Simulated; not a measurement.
# TePd: bands on a fine mesh, and optics, part 2 of 3

Aim: levels on a fine mesh, and what follows from them: optical spectra of independent particles, band edges or the Fermi surface. Runs: cell and atoms relaxed (PAW); reference run (PAW and LAPW).

DFT PBEsol.

### Step 3. Reference run, fine mesh, PAW

Contents of input.yaml:

```yaml
crystal:
  lattice:
    - [4.15814022045, 0.0, 0.0]
    - [-2.07907011022, 3.6010550634, 0.0]
    - [0.0, 0.0, 5.61184887054]
  atoms:
    - { symbol: Te, position: [0.333333333333, 0.666666666667, 0.25] }
    - { symbol: Te, position: [0.666666666667, 0.333333333333, 0.75] }
    - { symbol: Pd, position: [0.0, 0.0, 0.0] }
    - { symbol: Pd, position: [0.0, 0.0, 0.5] }
kpoints:
  mp_grid: { grid: [10, 10, 6] }
scf:
  occupations: { method: fermi_dirac, width: 0.05 }
hamiltonian:
  xc: pbesol
  pseudopotentials: { kind: paw }
output:
  forces: true
  stress: true
  eigenvalues: true
  eigenstates:
    nscf_kmesh: { grid: [12, 12, 8] }
    de_dk: true
    e_range: [-14, 14]
  optics:
    e_range: [0, 30]
    de: 0.2
    sigma: 0.1
    bands: { spectra_wanted_up_to: 30 }
    nscf_kmesh: { grid: [12, 12, 8] }
    drude_damping: 0.1
checkpoint:
  write: ck
  write_wavefunctions: false
```

Run with:

```bash
dft run input.yaml --threads 2 --pin off --max-ram 6144MiB --backend cpu --events-out ev --progress --plain --runs-dir out
```

Standard output:

```text
Engine: dft
Pseudopotentials: kind: paw
Pseudopotential: Te, paw, valence charge 16, recommended cutoff 420 eV (normal), Te.paw
Pseudopotential: Pd, paw, valence charge 18, recommended cutoff 420 eV (normal), Pd.paw
Functional definition: PBEsol
  exchange = pbesol_x
  correlation = pbesol_c
Crystal: 4 atoms, lattice volume = 84.030 Å³
Basis set: ecut = 420 eV, 1633 PW (Γ), exchange–correlation on 60×60×80 points (8 copies of the dense FFT grid, shifted against one another)
Bands: 41, of which v1, the nominal top of the filled ones, is band 34 counted from 1 (33 counted from 0)
Symmetry: 24 space group operations
Space group: P63/mmc (ITA 194), of the structure as read, at distance tolerance 4.4e-5 Å
k-points: 56 of 600
Non-local potential: Te, projectors of the file, l = 0: 2, l = 1: 2, l = 2: 2, l = 3: 2
Non-local potential: Pd, projectors of the file, l = 0: 2, l = 1: 2, l = 2: 2, l = 3: 1
PAW form: soft (Blöchl's): semilocal exchange-correlation on the pseudo side does not see the compensation charge
PAW frozen core: Te, regenerated for the run's functional, and the local potential with it (the file was generated under x = pbe(κ = 0.804, μ = 0.2195149727645171), c = pbe(β = 0.06672455060314922))
PAW frozen core: Pd, regenerated for the run's functional, and the local potential with it (the file was generated under x = pbe(κ = 0.804, μ = 0.2195149727645171), c = pbe(β = 0.06672455060314922))
PAW one-centre angular grid: Te, 590 points (default); XC on 64 Gauss nodes
PAW one-centre angular grid: Pd, 590 points (default); XC on 64 Gauss nodes
Initial density: superposition of atomic densities (neutral atoms: chi_scale 0, normalization atom), corrected by the library's trained network
Initial wavefunctions: pseudopotential atomic-orbital guess
Functional: x = pbesol(κ = 0.804, μ = 0.12345679012345678), c = pbesol(β = 0.046)
SCF iter   1: F=—  HF=-27617.860729 eV  |F-HF|=—  |Δ(HF+E_count)|=         —  Δρ=8.75e-3  dr2=7.07e-2  ethr=1.77e-3  ⟨swp⟩=6.8  Hψ=9339  notcnv=0  defer=23
preconditioner: auto → LDOS  [metal: Δε(μ)=0.087 eV  Ē_g=8.673 eV  σ=0.050 eV  W_gap=0.36  n_scr=22 (ndim 8)  ℏωp=22.9 eV  f_vac=0.021  D(μ)=2.55/eV (n_scr^D=22)  β→1.0]
SCF iter   2: F=—  HF=-27617.852646 eV  |F-HF|=—  |Δ(HF+E_count)|=   8.08e-3  Δρ=5.83e-3  dr2=2.09e-2  ethr=1.04e-4  ⟨swp⟩=2.0  Hψ=4857  notcnv=0  defer=64
SCF iter   3: F=—  HF=-27617.845559 eV  |F-HF|=—  |Δ(HF+E_count)|=   7.09e-3  Δρ=9.58e-4  dr2=8.98e-4  ethr=3.08e-5  ⟨swp⟩=2.0  Hψ=4357  notcnv=0  defer=64
SCF iter   4: F=—  HF=-27617.845398 eV  |F-HF|=—  |Δ(HF+E_count)|=   1.62e-4  Δρ=1.08e-4  dr2=1.11e-5  ethr=1.32e-6  ⟨swp⟩=2.0  Hψ=2821  notcnv=0  defer=64
SCF iter   5: F=—  HF=-27617.845408 eV  |F-HF|=—  |Δ(HF+E_count)|=   1.00e-5  Δρ=1.73e-5  dr2=2.69e-7  ethr=1.64e-8  ⟨swp⟩=2.1  Hψ=3225  notcnv=0  defer=64
SCF iter   6: F=—  HF=-27617.845404 eV  |F-HF|=—  |Δ(HF+E_count)|=   4.14e-6  Δρ=2.36e-6  dr2=2.11e-9  ethr=3.95e-10  ⟨swp⟩=2.0  Hψ=3695  notcnv=0  defer=64
SCF iter   7: F=—  HF=-27617.845404 eV  |F-HF|=—  |Δ(HF+E_count)|=   1.24e-9  Δρ=5.81e-7  dr2=2.85e-10  ethr=3.10e-12  ⟨swp⟩=2.0  Hψ=3699  notcnv=0  defer=64
SCF iter   8: F=-27617.845404 eV  HF=-27617.845404 eV  |F-HF|=3.64e-12  |Δ(HF+E_count)|=  2.18e-11  Δρ=9.27e-8  dr2=7.23e-12  ethr=1.00e-12  ⟨swp⟩=10.6  Hψ=11992  notcnv=0
SCF 1 converged in 8 iterations: F = -27617.845404 eV  dr2 = 7.23e-12
NSCF: frozen V_eff on 95 k-points
Optics k sum: 0 of 95 k-points
[...]
NSCF: frozen V_eff on 95 k-points
output.optics: what the bands over the 109 summed would add to eps1, eps2 and the energy-loss function is held between a lower and an upper bound (6 Lanczos steps). eps1, eps2 and their loss function (loss_summed_bands) are given on every row as the summed bands alone make them. Along an axis, on a row where the two bounds hold the loss function to about 1 % of the greater of itself and 0.5 % of |1/eps|, its cell (loss_completed) is given, with the completed eps1 and eps2 that it is formed of (a cell that is left empty reads nan in the table and null in the record). The two bounds hold it so along every axis on all 150 rows up to 30.000 eV. The run works to bound the rows up to 30.000 eV and no higher ones: a peak of the loss function over that energy may be left empty with no warning. To have the run work for it, set output.optics.bands.spectra_wanted_up_to to a higher energy. perfect_screening_sum, loss_f_sum_n_eff and, beside carriers, perfect_screening_limit are those of loss_summed_bands: over the bounded function the two sums would run over rows that are not all bounded, and lack what the bands left out lay past the top of the energy grid. Bounded is said of the bands left out alone, which are those that the basis at basis.ecutwfc holds: it says nothing of that cutoff, of the k-point mesh, of what the sum inside its cells errs by (eps2_relative_error), of the factors of all_electron_strengths, nor of how far the SCF is converged. The bands left out are taken at the k-points, and what their mean over the points' cells stands off that by is in neither bound: the run's estimate of it, which the test of a row counts in, is 0.03 % of |eps| at the most among the values given; where the mean stood off by over 0.5 % the points' spread read 0.1 to 3 times that
SCF converged after 8 iterations
Free energy (F): -27617.845404 eV
Harris-Foulkes:  -27617.845404 eV  (|F-HF|=3.64e-12)
Internal energy: -27617.826081 eV  (E = F + TS)
E sigma→0 (E₀):  -27617.835742 eV
Entropy (-TS):   -0.019323 eV (-4.831 meV/atom)
Fermi energy:    14.949279 eV
--- Per-component energies (eV) ---
  E_band       = -817.870111
  E_kinetic    = 1393.994817
  E_local      = -6506.290379  (includes V_loc(G=0)·N_el)
  E_nonlocal   = -175.445138
  E_hartree    = 3263.093919
  E_xc         = -583.979540
  E_vxc        = -633.239881  (∫ρ·V_xc dr)
  E_paw        = -16541.440730  (= ΣΔE_a)
  E_vpaw       = -1423.077415  (= ΣTr[D̂ρ^β])
  E_aug_tail   = 0.000053  (compensation charges beyond the density's cutoff)
  E_ewald      = -8469.113761
  E_core_change = 1.354679  (= ΣΔE_core)
  E_smearing   = -0.019323  (= −TS)
  E_closure    = 0.000000  (closes the sum)
  Σ components = -27617.845404   (vs F -27617.845404, Δ=0.00e0)
--- Forces (eV/Å), atoms counted from 1 ---
  atom   1  Te     0.00000000     0.00000000    -0.00000000
  atom   2  Te    -0.00000000    -0.00000000     0.00000000
  atom   3  Pd    -0.00000000     0.00000000     0.00000000
  atom   4  Pd    -0.00000000     0.00000000     0.00000000
  max |Σ_I F_I| component: 2.31e-18 eV/Å
--- Stress (GPa, compression-positive) ---
        0.023643      -0.000000      -0.000000
       -0.000000       0.023643      -0.000000
       -0.000000      -0.000000       0.024419
  P = ⅓ Tr σ = 0.0239 GPa (0.239 kbar)
--- Band table (eV; the first three rows and the last of 56) ---
  k-point 0: bands = ["-69.6264", "-69.6120", "-35.4638", "-35.4214", "-35.4214", "-35.4036", "-35.4036", "-35.2812", "-22.5327", "-22.5327", "-22.5262", "-22.5256", "-22.5251", "-22.5251", "-22.5230", "-22.5230", "-22.5203", "-22.5203", "1.4019", "3.8703", "8.3974", "9.4474", "9.4474", "10.3862", "11.2343", "11.2343", "11.7292", "11.7292", "12.8310", "12.8310", "13.8431", "13.8431", "14.7881", "15.5005", "16.7557", "16.7557", "17.1994", "18.2872", "20.1349", "20.1349", "23.0508"]
  k-point 1: bands = ["-69.6254", "-69.6129", "-35.4517", "-35.4202", "-35.4202", "-35.4048", "-35.4048", "-35.2936", "-22.5320", "-22.5320", "-22.5262", "-22.5256", "-22.5254", "-22.5254", "-22.5230", "-22.5230", "-22.5207", "-22.5207", "1.5124", "3.5887", "8.8083", "9.5469", "9.5469", "10.5146", "11.3092", "11.3092", "11.4616", "11.4616", "12.5748", "12.5748", "14.3100", "14.3100", "14.3742", "14.8181", "16.6630", "16.6630", "17.6042", "18.8614", "20.1902", "20.1902", "22.4485"]
  k-point 2: bands = ["-69.6228", "-69.6156", "-35.4185", "-35.4170", "-35.4170", "-35.4081", "-35.4081", "-35.3272", "-22.5303", "-22.5303", "-22.5263", "-22.5263", "-22.5260", "-22.5257", "-22.5228", "-22.5228", "-22.5217", "-22.5217", "1.8362", "2.9789", "9.7562", "9.8389", "9.8389", "10.7906", "10.8855", "10.8855", "11.5224", "11.5224", "12.2052", "12.2052", "13.5920", "13.6687", "15.1023", "15.1023", "16.3653", "16.3653", "18.4780", "19.6284", "20.3909", "20.3909", "21.5276"]
  k-point 55: bands = ["-69.6191", "-69.6191", "-35.4140", "-35.4140", "-35.4135", "-35.4135", "-35.3728", "-35.3728", "-22.5299", "-22.5299", "-22.5272", "-22.5272", "-22.5232", "-22.5232", "-22.5224", "-22.5224", "-22.5211", "-22.5211", "3.1751", "3.1751", "9.0686", "9.0686", "9.8988", "9.8988", "10.6499", "10.6499", "11.8683", "11.8683", "12.0352", "12.0352", "12.5745", "12.5745", "13.0759", "13.0759", "17.0282", "17.0282", "20.0799", "20.0799", "20.8352", "20.8352", "23.0633"]
--- Fermi surface from the table of eigenstates, both spin states counted (twice the sheets' area in a run without spin) ---
  How far the three rows differ hints at the mesh's error and does not bound it.
  reading                E - E_F (eV)   area (Å⁻²)  resistivity times mean free path along x, y, z (Ω·m²), under one mean free path over the surface
  by tetrahedra                0.0852       24.142  1.4618e-15  1.4618e-15  9.9907e-16
  by the states' slopes        0.0080       29.091  1.3239e-15  1.3239e-15  7.4407e-16
  on every second point        0.1132       14.414  2.2218e-15  2.2218e-15  1.9444e-15
```

Run time: 40 min. Hardware: 2 threads of Intel Xeon 6975P-C (Granite Rapids), shared host; peak memory 2.4 GiB.


| E (eV) | Re εxx | Im εxx | Re εzz | Im εzz | n | R | loss |
| --- | --- | --- | --- | --- | --- | --- | --- |
| 1.0 | -48.36 | 42.65 | -62.71 | 24.64 | 2.84 | 0.840 | 0.010 |
| 2.2 | -14.55 | 11.68 | -13.13 | 5.51 | 1.43 | 0.745 | 0.034 |
| 3.4 | 1.48 | 5.32 | 2.05 | 4.84 | 1.87 | 0.271 | 0.174 |
| 4.6 | 2.53 | 9.30 | 0.76 | 7.79 | 2.47 | 0.366 | 0.100 |
| 5.8 | -1.53 | 5.64 | -0.26 | 3.75 | 1.47 | 0.400 | 0.165 |
| 7.0 | -0.06 | 4.40 | 1.35 | 4.93 | 1.47 | 0.294 | 0.227 |
| 8.2 | -1.09 | 5.53 | -1.44 | 4.56 | 1.51 | 0.375 | 0.174 |
| 9.4 | -1.93 | 3.66 | -0.79 | 2.90 | 1.05 | 0.419 | 0.214 |
| 10.6 | -1.33 | 2.87 | 0.29 | 2.30 | 0.96 | 0.370 | 0.287 |
| 11.8 | -0.66 | 2.02 | -0.63 | 2.07 | 0.86 | 0.293 | 0.447 |
| 13.0 | -0.61 | 1.79 | 0.15 | 2.12 | 0.80 | 0.287 | 0.500 |
| 14.2 | -0.38 | 1.46 | -0.70 | 1.81 | 0.75 | 0.250 | 0.640 |
| 15.4 | -0.17 | 1.05 | -0.40 | 1.26 | 0.67 | 0.213 | 0.925 |
| 16.6 | -0.05 | 1.11 | -0.09 | 1.08 | 0.73 | 0.183 | 0.902 |
| 17.8 | -0.03 | 0.81 | 0.01 | 0.97 | 0.62 | 0.182 | 1.239 |
| 19.0 | 0.16 | 0.70 | -0.05 | 0.72 | 0.66 | 0.130 | 1.355 |
| 20.2 | 0.24 | 0.60 | 0.14 | 0.56 | 0.67 | 0.106 | 1.431 |
| 21.4 | 0.33 | 0.53 | 0.36 | 0.56 | 0.69 | 0.081 | 1.373 |
| 22.6 | 0.43 | 0.43 | 0.42 | 0.36 | 0.72 | 0.054 | 1.154 |
| 23.8 | 0.54 | 0.40 | 0.59 | 0.43 | 0.78 | 0.035 | 0.882 |
| 25.0 | 0.61 | 0.42 | 0.69 | 0.45 | 0.82 | 0.029 | 0.767 |
| 26.2 | 0.77 | 0.34 | 0.69 | 0.45 | 0.90 | 0.013 | 0.479 |
| 27.4 | 0.77 | 0.41 | 0.76 | 0.47 | 0.91 | 0.016 | 0.538 |
| 28.6 | 0.75 | 0.51 | 0.80 | 0.47 | 0.91 | 0.023 | 0.614 |
| 29.8 | 0.74 | 0.42 | 0.63 | 0.44 | 0.89 | 0.019 | 0.588 |

Sheets of the Fermi surface:

| spin | band | filled share of the zone | states (1/eV/cell) | mean speed (10⁶ m/s) | area (1/Å²) |
| --- | --- | --- | --- | --- | --- |
| both | 33 | 0.981 | 0.111 | 0.77 | 0.83 |
| both | 34 | 0.871 | 0.623 | 0.77 | 4.67 |
| both | 35 | 0.135 | 1.955 | 0.42 | 8.05 |
| both | 36 | 0.013 | 0.100 | 0.72 | 0.70 |

(Part 2 of 3 ends here.)
